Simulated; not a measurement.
# C₃H₇Cl₂In: a spread of methods and bases

Aim: run C₃H₇Cl₂In under a spread of inputs, and see what each costs and gives.

The runs use an electronic-structure code, Gaussian basis; the settings change from run to run.

1 further run of the same task is left out (for a known fault of the program). Runs told in other sessions of the task aren't counted.

### 1 The molecule

An earlier PBE0-D4 in a triple-zeta def2 set relaxation fixed the geometry. In takes a core potential in def2 sets; no spin-orbit term is included.

13 atoms, charge 0, spin multiplicity 1.

Atoms are counted from 1 here; the program's logs count them from 0.

Bond lengths: C1–C2 1.520 Å, C1–H7 1.093 Å, C1–H8 1.092 Å, C1–H9 1.096 Å, C2–C3 1.520 Å, C2–In4 2.163 Å, C2–H10 1.095 Å, C3–H11 1.092 Å, C3–H12 1.096 Å, C3–H13 1.093 Å, In4–Cl5 2.331 Å, In4–Cl6 2.331 Å. Angles: C2–C1–H7 111.8°, C2–C1–H8 112.6°, C2–C1–H9 109.8°, H7–C1–H8 107.6°, H7–C1–H9 107.0°, H8–C1–H9 107.7°, C1–C2–C3 113.1°, C1–C2–In4 110.9°, C1–C2–H10 109.3°, C3–C2–In4 110.9°, C3–C2–H10 109.3°, In4–C2–H10 102.8°, C2–C3–H11 112.6°, C2–C3–H12 109.8°, C2–C3–H13 111.8°, H11–C3–H12 107.7°, H11–C3–H13 107.6°, H12–C3–H13 107.0° and more.

### 2 revPBE0/STO-3G

Set apart from the defaults: atoms shaken by 0.03 Å, finite nuclei.

The input, in.yaml:

```yaml
crystal:
  periodic: [false, false, false]
  atoms:
    - {symbol: C, position_ang: [0.356564, -1.458466, 0.510857]}
    - {symbol: C, position_ang: [0.418061, 0.059036, 0.166728]}
    - {symbol: C, position_ang: [0.774545, 0.387080, -1.224144]}
    - {symbol: In, position_ang: [-1.431002, 1.125039, 0.773152]}
    - {symbol: Cl, position_ang: [-2.120485, 3.130368, -0.230834]}
    - {symbol: Cl, position_ang: [-2.777260, 0.353155, 2.412579]}
    - {symbol: H, position_ang: [-0.427286, -1.898552, -0.130295]}
    - {symbol: H, position_ang: [0.112680, -1.611487, 1.537185]}
    - {symbol: H, position_ang: [1.287663, -1.902906, 0.298124]}
    - {symbol: H, position_ang: [1.133437, 0.604244, 0.839157]}
    - {symbol: H, position_ang: [0.823546, 1.428288, -1.444083]}
    - {symbol: H, position_ang: [1.739785, -0.131171, -1.509054]}
    - {symbol: H, position_ang: [0.082126, -0.068387, -1.929936]}
basis:
  gaussian: {orbitals: STO-3G, nuclear_model: gaussian}
hamiltonian: {xc: {name: revPBE0}}
output: {forces: true}
```

On the command line:

```sh
> dft run in.yaml --threads 4 --pin off --events-out ev --progress --plain --max-ram 11315MiB
```

Log (excerpt; [...] marks lines left out):

```text
Functional definition: revPBE0
  name "revPBE0"
  cite "Zhang & Yang, Phys. Rev. Lett. 80, 890 (1998) doi:10.1103/PhysRevLett.80.890"
  cite "Adamo & Barone, J. Chem. Phys. 110, 6158 (1999) doi:10.1063/1.478522"
  cite "Perdew, Burke & Ernzerhof, Phys. Rev. Lett. 77, 3865 (1996) doi:10.1103/PhysRevLett.77.3865"
[...]
872 factors; integrals over basis functions are off by at most 8.1e-5 eV
[...]
mean field -182650.64915115 eV, -6712.2875512480 hartree, gradient 2.8e-5 eV, S^2 0.000000; 0 other end points of the search recorded, 0 dependent functions left out
[...]
reference -182650.64917723 eV, -6712.2875522066 hartree; 54, 54 occupied and 13, 13 virtual orbitals, 872 factors
Total energy: -182650.64917723 eV, -6712.2875522066 hartree
Atom 0 at     0.356564    -1.458466     0.510857 Å, force    -1.587722     1.820944    -1.548086 eV/Å
Atom 1 at     0.418061     0.059036     0.166728 Å, force    -1.949306     1.754101     3.953141 eV/Å
Atom 2 at     0.774545     0.387080    -1.224144 Å, force     1.759419    -2.595375    -2.790205 eV/Å
Atom 3 at    -1.431002     1.125039     0.773152 Å, force     0.583188     0.026057    -0.758194 eV/Å
Atom 4 at    -2.120485     3.130368    -0.230834 Å, force     0.286329    -0.938413     0.531594 eV/Å
Atom 5 at    -2.777260     0.353155     2.412579 Å, force    -0.006175     0.150567    -0.076965 eV/Å
Atom 6 at    -0.427286    -1.898552    -0.130295 Å, force     0.308214    -0.353600     0.284072 eV/Å
Atom 7 at     0.112680    -1.611487     1.537185 Å, force    -0.349972    -0.302411     1.349723 eV/Å
Atom 8 at     1.287663    -1.902906     0.298124 Å, force     1.830793    -1.157057    -0.453040 eV/Å
Atom 9 at     1.133437     0.604244     0.839157 Å, force    -0.028438    -0.866325    -0.339670 eV/Å
Atom 10 at     0.823546     1.428288    -1.444083 Å, force     0.310000     1.425528    -0.171104 eV/Å
Atom 11 at     1.739785    -0.131171    -1.509054 Å, force    -0.517794     0.997149     0.335337 eV/Å
Atom 12 at     0.082126    -0.068387    -1.929936 Å, force    -0.638534     0.038835    -0.316601 eV/Å
Dipole moment:     0.539831    -0.335617    -0.130355 e Å
```

Run time: 1.4 s. Hardware: 4 threads of Arm Neoverse V2, shared host.

Largest force 4.744 eV/Å, dipole 3.12 D.

### 3 B97M-V/def2-mTZVPP

This run has unrestricted orbitals, finite nuclei.

The input, in.yaml:

```yaml
crystal:
  periodic: [false, false, false]
  atoms:
    - {symbol: C, position_ang: [0.327383, -1.409153, 0.498793]}
    - {symbol: C, position_ang: [0.431448, 0.075885, 0.192118]}
    - {symbol: C, position_ang: [0.795040, 0.362474, -1.255653]}
    - {symbol: In, position_ang: [-1.386721, 1.107846, 0.748758]}
    - {symbol: Cl, position_ang: [-2.133779, 3.075107, -0.254973]}
    - {symbol: Cl, position_ang: [-2.844615, 0.385436, 2.418374]}
    - {symbol: H, position_ang: [-0.425519, -1.900632, -0.123155]}
    - {symbol: H, position_ang: [0.073723, -1.605016, 1.542539]}
    - {symbol: H, position_ang: [1.285528, -1.899953, 0.290900]}
    - {symbol: H, position_ang: [1.179685, 0.530226, 0.850283]}
    - {symbol: H, position_ang: [0.876171, 1.431234, -1.463778]}
    - {symbol: H, position_ang: [1.760934, -0.097997, -1.494764]}
    - {symbol: H, position_ang: [0.060713, -0.055458, -1.949450]}
basis:
  gaussian: {orbitals: def2-mTZVPP, nuclear_model: gaussian}
magnetization: {spin_polarized: true, initial_magnetization: 0}
hamiltonian: {xc: {name: B97M-V}}
```

Launched as before.

Log (excerpt; [...] marks lines left out):

```text
Functional definition: B97M-V
  name "B97M-V"
  cite "Mardirossian & Head-Gordon, J. Chem. Phys. 142, 074111 (2015) doi:10.1063/1.4907719"
  cite "Becke, J. Chem. Phys. 107, 8554 (1997) doi:10.1063/1.475007"
  cite "Vydrov & Van Voorhis, J. Chem. Phys. 133, 244103 (2010) doi:10.1063/1.3521275"
  # Of w^i u^j: cxij and so on, Table III.
[...]
  gx(w, u) = cx00 + cx01*u + cx02*u^2 + (cx10 + cx11*u)*w
  gss(w, u) = css00 + css02*u^2 + css10*w + (css32*w^3 + css42*w^4)*u^2
  gos(w, u) = cos00 + cos01*u + cos03*u^3 + cos10*w + cos32*w^3*u^2
[...]
      + integral(e_c_pw_mod_opposite_spin*gos(b97_w_opposite, b97_u_opposite)) + vv10(b, c)
1846 factors; their error is unknown
[...]
mean field -33442.81902875 eV, -1229.0009309495 hartree, gradient 5.8e-5 eV, S^2 0.000000; 0 other end points of the search recorded, 0 dependent functions left out
reference -33442.81911526 eV, -1229.0009341290 hartree; 40, 40 occupied and 142, 142 virtual orbitals, 1846 factors
Total energy: -33442.81911526 eV, -1229.0009341290 hartree
```

Run time: 18 s. Hardware: 4 threads of Arm Neoverse V2, shared host.

⟨S²⟩ 0.000.

### 4 RPBE/def2-SVP

Set apart from the defaults: a grid of angular degree 23, a point charge of 1.00 e beside it, D3(BJ) with three-body dispersion.

Edit in.yaml of step 3 so:

```diff
@@ -17,4 +17,3 @@
 basis:
-  gaussian: {orbitals: def2-mTZVPP, nuclear_model: gaussian}
-magnetization: {spin_polarized: true, initial_magnetization: 0}
-hamiltonian: {xc: {name: B97M-V}}
+  gaussian: {orbitals: def2-SVP, final_grid: {core_spheres: 8, valence_spheres: 7, degree: 23}, point_charges: [{charge: 1.00, position_ang: [5.771, -0.364, -0.615]}]}
+hamiltonian: {xc: {name: RPBE}, dispersion: d3bjatm}
```

The command is unchanged.

Log:

```text
Functional definition: RPBE
  name "RPBE"
  cite "Hammer, Hansen & Nørskov, Phys. Rev. B 59, 7413 (1999) doi:10.1103/PhysRevB.59.7413"
  cite "Perdew, Burke & Ernzerhof, Phys. Rev. Lett. 77, 3865 (1996) doi:10.1103/PhysRevLett.77.3865"
  parameter kappa = 0.804
  parameter beta = 0.06672455060314922
  exchange = rpbe_x(kappa = kappa, mu = beta*pi^2/3)
  correlation = pbe_c(beta = beta)
1586 factors; their error is unknown
mean field evaluation 1: about -33422.5628 eV, gradient 7.1e1 eV
mean field evaluation 2: about -33327.5906 eV, gradient 1.6e2 eV
mean field evaluation 4: about -33435.6388 eV, gradient 1.5e1 eV
mean field evaluation 8: about -33436.3015 eV, gradient 7.6e-2 eV
mean field evaluation 16: about -33436.2276 eV, gradient 1.6e-4 eV
mean field -33436.22757773 eV, -1228.7586995926 hartree, gradient 3.6e-5 eV, S^2 0.000000; 0 other end points of the search recorded, 0 dependent functions left out
reference -33436.22763631 eV, -1228.7587017453 hartree; 40, 40 occupied and 99, 99 virtual orbitals, 1586 factors
Total energy: -33438.24622361 eV, -1228.8328834604 hartree
```

Run time: 0.85 s. Hardware: 4 threads of Arm Neoverse V2, shared host.

### 5 SVWN5/def2-SVP

This run has charge +1, multiplicity 2, a point charge of -1.00 e beside it.

Edit in.yaml of step 4 so:

```diff
@@ -17,3 +17,6 @@
 basis:
-  gaussian: {orbitals: def2-SVP, final_grid: {core_spheres: 8, valence_spheres: 7, degree: 23}, point_charges: [{charge: 1.00, position_ang: [5.771, -0.364, -0.615]}]}
-hamiltonian: {xc: {name: RPBE}, dispersion: d3bjatm}
+  gaussian: {orbitals: def2-SVP, point_charges: [{charge: -1.00, position_ang: [6.185, -0.534, -0.671]}]}
+total_charge: 1
+magnetization: {spin_polarized: true, initial_magnetization: 1}
+hamiltonian: {xc: {name: SVWN5}}
+output: {forces: true}
```

The command is unchanged.

Log (excerpt; [...] marks lines left out):

```text
Functional definition: SVWN5
  name "SVWN5"
  cite "Dirac, Proc. Camb. Phil. Soc. 26, 376 (1930) doi:10.1017/S0305004100016108"
  cite "Slater, Phys. Rev. 81, 385 (1951) doi:10.1103/PhysRev.81.385"
  cite "Vosko, Wilk & Nusair, Can. J. Phys. 58, 1200 (1980) doi:10.1139/p80-159"
[...]
1586 factors; their error is unknown
[...]
mean field -33310.13799627 eV, -1224.1249929406 hartree, gradient 2.2e-5 eV, S^2 0.751215; 8 other end points of the search recorded, 0 dependent functions left out
[...]
reference -33310.13804346 eV, -1224.1249946746 hartree; 40, 39 occupied and 99, 100 virtual orbitals, 1586 factors
Total energy: -33310.13804346 eV, -1224.1249946746 hartree
Atom 0 at     0.327383    -1.409153     0.498793 Å, force    -1.277216     1.666098     0.242854 eV/Å
Atom 1 at     0.431448     0.075885     0.192118 Å, force     2.111312    -2.426781    -1.961326 eV/Å
[...]
Atom 3 at    -1.386721     1.107846     0.748758 Å, force    -0.890476     0.622580     0.336857 eV/Å
Atom 4 at    -2.133779     3.075107    -0.254973 Å, force     0.270318    -0.280257     0.011816 eV/Å
Atom 5 at    -2.844615     0.385436     2.418374 Å, force     0.326561    -0.077017    -0.192936 eV/Å
Atom 6 at    -0.425519    -1.900632    -0.123155 Å, force    -0.304227    -0.417583    -0.507003 eV/Å
Atom 7 at     0.073723    -1.605016     1.542539 Å, force     0.021416    -0.173312     0.647575 eV/Å
Atom 8 at     1.285528    -1.899953     0.290900 Å, force     0.846423    -0.177562    -0.208593 eV/Å
Atom 9 at     1.179685     0.530226     0.850283 Å, force     0.099588     0.847594     0.856107 eV/Å
Atom 10 at     0.876171     1.431234    -1.463778 Å, force     0.276321     0.607414    -0.133185 eV/Å
Atom 11 at     1.760934    -0.097997    -1.494764 Å, force     0.903794    -0.417266     0.003405 eV/Å
Atom 12 at     0.060713    -0.055458    -1.949450 Å, force    -0.302402    -0.442241    -0.513215 eV/Å
Dipole moment:     1.408011    -0.792803    -0.506543 e Å
```

It took 3.4 s on 4 threads of Arm Neoverse V2, shared host.

Largest force 3.767 eV/Å, ⟨S²⟩ 0.751.

### 6 PBE/def2-mTZVPP

Set apart from the defaults: atoms shaken by 0.08 Å, finite nuclei.

The input, in.yaml:

```yaml
crystal:
  periodic: [false, false, false]
  atoms:
    - {symbol: C, position_ang: [0.365691, -1.409174, 0.510904]}
    - {symbol: C, position_ang: [0.331441, 0.023618, 0.247922]}
    - {symbol: C, position_ang: [0.652951, 0.251051, -1.143430]}
    - {symbol: In, position_ang: [-1.464581, 0.970212, 0.746055]}
    - {symbol: Cl, position_ang: [-2.144143, 3.012123, -0.300737]}
    - {symbol: Cl, position_ang: [-2.738834, 0.387401, 2.419078]}
    - {symbol: H, position_ang: [-0.423654, -2.014733, -0.215333]}
    - {symbol: H, position_ang: [0.049403, -1.650260, 1.624455]}
    - {symbol: H, position_ang: [1.123535, -1.984957, 0.275948]}
    - {symbol: H, position_ang: [1.246569, 0.541247, 0.934378]}
    - {symbol: H, position_ang: [0.939179, 1.471131, -1.467420]}
    - {symbol: H, position_ang: [1.809075, -0.201783, -1.390700]}
    - {symbol: H, position_ang: [0.071804, -0.032555, -1.924287]}
basis:
  gaussian: {orbitals: def2-mTZVPP, nuclear_model: gaussian}
hamiltonian: {xc: {name: PBE}}
output: {forces: true}
```

Same command.

Log (excerpt; [...] marks lines left out):

```text
Functional definition: PBE
  name "PBE"
  cite "Perdew, Burke & Ernzerhof, Phys. Rev. Lett. 77, 3865 (1996) doi:10.1103/PhysRevLett.77.3865"
  parent pbe
[...]
1846 factors; their error is unknown
[...]
mean field -33431.65860724 eV, -1228.5907930239 hartree, gradient 3.7e-5 eV, S^2 0.000000; 0 other end points of the search recorded, 0 dependent functions left out
[...]
reference -33431.65866854 eV, -1228.5907952766 hartree; 40, 40 occupied and 142, 142 virtual orbitals, 1846 factors
Total energy: -33431.65866854 eV, -1228.5907952766 hartree
Atom 0 at     0.365691    -1.409174     0.510904 Å, force    -7.456711    -1.322174     2.348265 eV/Å
Atom 1 at     0.331441     0.023618     0.247922 Å, force     3.186034     1.499492     1.799464 eV/Å
Atom 2 at     0.652951     0.251051    -1.143430 Å, force     7.309318     4.471667    -1.550760 eV/Å
Atom 3 at    -1.464581     0.970212     0.746055 Å, force     0.892596     1.619797    -1.771034 eV/Å
Atom 4 at    -2.144143     3.012123    -0.300737 Å, force     0.022872    -0.192255     0.039109 eV/Å
Atom 5 at    -2.738834     0.387401     2.419078 Å, force    -1.980171    -0.839420     2.421793 eV/Å
Atom 6 at    -0.423654    -2.014733    -0.215333 Å, force     1.025074     1.444580     1.713310 eV/Å
Atom 7 at     0.049403    -1.650260     1.624455 Å, force     0.493638     0.134852    -1.905758 eV/Å
Atom 8 at     1.123535    -1.984957     0.275948 Å, force     5.106138    -2.238523    -1.034576 eV/Å
Atom 9 at     1.246569     0.541247     0.934378 Å, force    -2.358909    -0.941347    -1.478059 eV/Å
Atom 10 at     0.939179     1.471131    -1.467420 Å, force    -1.042314    -2.968428     1.128686 eV/Å
Atom 11 at     1.809075    -0.201783    -1.390700 Å, force    -2.814076     0.727184     0.503683 eV/Å
Atom 12 at     0.071804    -0.032555    -1.924287 Å, force    -2.383491    -1.395427    -2.214121 eV/Å
Dipole moment:     0.575707    -0.549660    -0.125804 e Å
```

Wall time 2.5 s (4 threads of Arm Neoverse V2, shared host).

Largest force 8.708 eV/Å, dipole 3.87 D.

### 7 wB97/def2-mTZVPP

Set apart from the defaults: multiplicity 3.

The input, in.yaml:

```yaml
crystal:
  periodic: [false, false, false]
  atoms:
    - {symbol: C, position_ang: [0.327383, -1.409153, 0.498793]}
    - {symbol: C, position_ang: [0.431448, 0.075885, 0.192118]}
    - {symbol: C, position_ang: [0.795040, 0.362474, -1.255653]}
    - {symbol: In, position_ang: [-1.386721, 1.107846, 0.748758]}
    - {symbol: Cl, position_ang: [-2.133779, 3.075107, -0.254973]}
    - {symbol: Cl, position_ang: [-2.844615, 0.385436, 2.418374]}
    - {symbol: H, position_ang: [-0.425519, -1.900632, -0.123155]}
    - {symbol: H, position_ang: [0.073723, -1.605016, 1.542539]}
    - {symbol: H, position_ang: [1.285528, -1.899953, 0.290900]}
    - {symbol: H, position_ang: [1.179685, 0.530226, 0.850283]}
    - {symbol: H, position_ang: [0.876171, 1.431234, -1.463778]}
    - {symbol: H, position_ang: [1.760934, -0.097997, -1.494764]}
    - {symbol: H, position_ang: [0.060713, -0.055458, -1.949450]}
basis:
  gaussian: {orbitals: def2-mTZVPP}
magnetization: {spin_polarized: true, initial_magnetization: 2}
hamiltonian: {xc: {name: wB97}}
output: {forces: true}
```

The command is unchanged.

Log (excerpt; [...] marks lines left out):

```text
Functional definition: wB97
  name "wB97"
  cite "Chai & Head-Gordon, J. Chem. Phys. 128, 084106 (2008) doi:10.1063/1.2834918"
  cite "Becke, J. Chem. Phys. 107, 8554 (1997) doi:10.1063/1.475007"
[...]
  # The coefficients of nought are those of the uniform gas.
[...]
      + integral(e_c_pw_opposite_spin*poly(b97_u_opposite, 1, cos1, cos2, cos3, cos4))
1846 factors; their error is unknown
590 factors; integrals over basis functions are off by at most 2.1e-5 eV
[...]
mean field -33444.65734012 eV, -1229.0684876466 hartree, gradient 3.7e-5 eV, S^2 2.012196; 2 other end points of the search recorded, 0 dependent functions left out
[...]
reference -33444.65732713 eV, -1229.0684871692 hartree; 41, 39 occupied and 141, 143 virtual orbitals, 1846 factors
Total energy: -33444.65732713 eV, -1229.0684871692 hartree
[...]
Atom 3 at    -1.386721     1.107846     0.748758 Å, force    -2.748937     1.440684     0.719080 eV/Å
Atom 4 at    -2.133779     3.075107    -0.254973 Å, force    -0.164770     1.376324    -0.901498 eV/Å
Atom 5 at    -2.844615     0.385436     2.418374 Å, force    -0.740101    -0.790834     1.254433 eV/Å
Atom 6 at    -0.425519    -1.900632    -0.123155 Å, force    -0.057546    -0.045245    -0.094737 eV/Å
Atom 7 at     0.073723    -1.605016     1.542539 Å, force     0.004306     0.000445     0.116172 eV/Å
Atom 8 at     1.285528    -1.899953     0.290900 Å, force     0.100560     0.143265    -0.044355 eV/Å
Atom 9 at     1.179685     0.530226     0.850283 Å, force    -0.497171     0.644209     0.518475 eV/Å
Atom 10 at     0.876171     1.431234    -1.463778 Å, force     0.033625     0.110116     0.006216 eV/Å
Atom 11 at     1.760934    -0.097997    -1.494764 Å, force     0.045164    -0.065404     0.161868 eV/Å
Atom 12 at     0.060713    -0.055458    -1.949450 Å, force    -0.066026    -0.078025    -0.062155 eV/Å
Dipole moment:     1.316363    -0.792037    -0.447908 e Å
```

Wall time 35 s (4 threads of Arm Neoverse V2, shared host); peak memory 1.2 GiB.

Largest force 7.069 eV/Å, dipole 7.69 D, ⟨S²⟩ 2.012.

### 8 SVWN5/def2-mTZVP

Options: multiplicity 3, finite nuclei.

Edit in.yaml of step 7 so:

```diff
@@ -17,5 +17,4 @@
 basis:
-  gaussian: {orbitals: def2-mTZVPP}
+  gaussian: {orbitals: def2-mTZVP, nuclear_model: gaussian}
 magnetization: {spin_polarized: true, initial_magnetization: 2}
-hamiltonian: {xc: {name: wB97}}
-output: {forces: true}
+hamiltonian: {xc: {name: SVWN5}}
```

The command is unchanged.

Log:

```text
Functional definition: SVWN5
  name "SVWN5"
  cite "Dirac, Proc. Camb. Phil. Soc. 26, 376 (1930) doi:10.1017/S0305004100016108"
  cite "Slater, Phys. Rev. 81, 385 (1951) doi:10.1103/PhysRev.81.385"
  cite "Vosko, Wilk & Nusair, Can. J. Phys. 58, 1200 (1980) doi:10.1139/p80-159"
  exchange = slater_x
  correlation = vwn5_c
1682 factors; their error is unknown
mean field evaluation 1: about -33302.0261 eV, gradient 6.7e1 eV
mean field evaluation 2: about -33086.3030 eV, gradient 1.6e2 eV
mean field evaluation 4: about -33318.6383 eV, gradient 3.2e1 eV
mean field evaluation 8: about -33325.2171 eV, gradient 1.6e0 eV
mean field evaluation 16: about -33325.1594 eV, gradient 6.2e-2 eV
mean field evaluation 32: about -33324.4313 eV, gradient 5.5e0 eV
mean field evaluation 64: about -33324.6236 eV, gradient 2.1e-1 eV
mean field -33325.15946071 eV, -1224.6770215765 hartree, gradient 1.7e-5 eV, S^2 2.001904; 8 other end points of the search recorded, 0 dependent functions left out
reference -33325.15951504 eV, -1224.6770235733 hartree; 41, 39 occupied and 117, 119 virtual orbitals, 1682 factors
Total energy: -33325.15951504 eV, -1224.6770235733 hartree
```

Run time: 6 s. Hardware: 4 threads of Arm Neoverse V2, shared host.

⟨S²⟩ 2.002.

### 9 All runs side by side

```csv
level,charge,multiplicity,geometry,functions,energy (eV),time
revPBE0/STO-3G,0,1,shaken,67,-182650.649,1.4 s
B97M-V/def2-mTZVPP,0,1,relaxed,182,-33442.819,18 s
RPBE/def2-SVP,0,1,"relaxed, point charge",139,-33438.246,0.85 s
SVWN5/def2-SVP,1,2,"relaxed, point charge",139,-33310.138,3.4 s
PBE/def2-mTZVPP,0,1,shaken,182,-33431.659,2.5 s
wB97/def2-mTZVPP,0,3,relaxed,182,-33444.657,35 s
SVWN5/def2-mTZVP,0,3,relaxed,158,-33325.160,6 s
```

### 10 Outcome

```
quantity                   value
    runs                       7
quickest   RPBE/def2-SVP, 0.85 s
 slowest  wB97/def2-mTZVPP, 35 s
```

What this shows: The runs differ in state or geometry as well as level, so their energies can't be set against each other. Run time spans a factor of 41, from RPBE/def2-SVP to wB97/def2-mTZVPP. The jobs differ in tasks and options as well as level.
